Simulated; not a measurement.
# Ge5I3: what a guessed cell relaxes into

Where does this trial cell of Ge5I3 go when cell and atoms are let free?

Method: DFT PBE, scalar-relativistic, plane waves, PAW.

**1. The starting structure**

The structure is orthorhombic, space group Cmmm (No. 65). The conventional cell has a = 9.124 Å, b = 10.395 Å, c = 5.217 Å, α = 90.00°, β = 90.00°, γ = 90.00°. Around Ge (site symmetry mmm) lie 8 Ge at 3.46 to 3.63 Å and 4 I at 3.50 Å. Ge (site symmetry 2/m) has 6 Ge at 3.46 to 3.69 Å and 6 I at 3.46 to 3.48 Å as nearest neighbours. Around Ge (site symmetry 2mm) lie 6 I at 3.31 to 3.52 Å and 6 Ge at 3.63 to 3.69 Å. I (site symmetry mmm) has 8 Ge at 3.31 to 3.46 Å as nearest neighbours. I (site symmetry m2m) is surrounded by 10 Ge at 3.44 to 3.52 Å.

Coordinates:

```
CELL_PARAMETERS angstrom
4.56189 -5.19743 0.00000
4.56189 5.19743 0.00000
0.00000 0.00000 5.21673
ATOMIC_POSITIONS crystal
Ge 0.50000 0.50000 0.00000
Ge 0.50000 0.00000 0.00000
Ge 0.00000 0.50000 0.00000
Ge 0.22350 0.22350 0.50000
Ge 0.77650 0.77650 0.50000
I 0.00000 0.00000 0.00000
I 0.27566 0.72434 0.50000
I 0.72434 0.27566 0.50000
```

Recipe of the guess: species swapped into a database cell of Mn3Pd5 (Cmmm, No. 65), with I on the Mn sites and Ge on the Pd sites. Its size is a rough estimate.

**2. A first look at the guess**

The input, input.yaml:

```yaml
crystal:
  lattice:
    - [4.56188797, -5.19743202, 0.0]
    - [4.56188797, 5.19743202, 0.0]
    - [0.0, 0.0, 5.21673336]
  atoms:
    - { symbol: Ge, position: [0.5, 0.5, 0.0] }
    - { symbol: Ge, position: [0.5, 0.0, 0.0] }
    - { symbol: Ge, position: [0.0, 0.5, 0.0] }
    - { symbol: Ge, position: [0.2235008, 0.2235008, 0.5] }
    - { symbol: Ge, position: [0.7764992, 0.7764992, 0.5] }
    - { symbol: I, position: [0.0, 0.0, 0.0] }
    - { symbol: I, position: [0.27565859, 0.72434141, 0.5] }
    - { symbol: I, position: [0.72434141, 0.27565859, 0.5] }
basis:
  ecutwfc: 420
kpoints:
  mp_grid: { grid: [4, 4, 4] }
hamiltonian:
  xc: pbe
scf:
  occupations: { method: gaussian, width: 0.1 }
  lower_state_search: "off"
output:
  forces: true
  stress: true
  eigenvalues: true
```

Launch:

```
$ dft run input.yaml --threads 1 --pin off --max-ram 2560MiB --backend cpu --events-out ev --progress --plain --runs-dir out
```

The program printed, shortened:

```text
[...]
SCF converged after 9 iterations
Free energy (F): -44008.512357 eV
[...]
E sigma→0 (E₀):  -44008.485586 eV
Entropy (-TS):   -0.053542 eV (-6.693 meV/atom)
Fermi energy:    7.431637 eV
[...]
--- Forces (eV/Å), atoms counted from 1 ---
  atom   1  Ge    -0.00000000    -0.00000000     0.00000000
  atom   2  Ge    -0.00000000     0.00000000     0.00000000
  atom   3  Ge     0.00000000     0.00000000     0.00000000
  atom   4  Ge     0.16492512     0.00000000     0.00000000
  atom   5  Ge    -0.16492512    -0.00000000    -0.00000000
  atom   6  I      0.00000000     0.00000000     0.00000000
  atom   7  I      0.00000000    -0.19005500    -0.00000000
  atom   8  I      0.00000000     0.19005500     0.00000000
[...]
--- Stress (GPa, compression-positive) ---
       -5.676267      -0.000000       0.000000
       -0.000000      -4.392155      -0.000000
        0.000000      -0.000000      -3.178036
  P = ⅓ Tr σ = -4.4155 GPa (-44.155 kbar)
--- Band table (eV; the first three rows and the last of 21) ---
[...]
```

Run time: 47 s. Hardware: 1 thread of Arm Neoverse N1, shared host; peak memory 0.61 GiB.

Read-out: pressure -4.4 GPa, largest force 0.19 eV/Å, gap on this mesh none (metal). A cheap, loose relaxation comes first.

(Continued in part 2 of 4.)
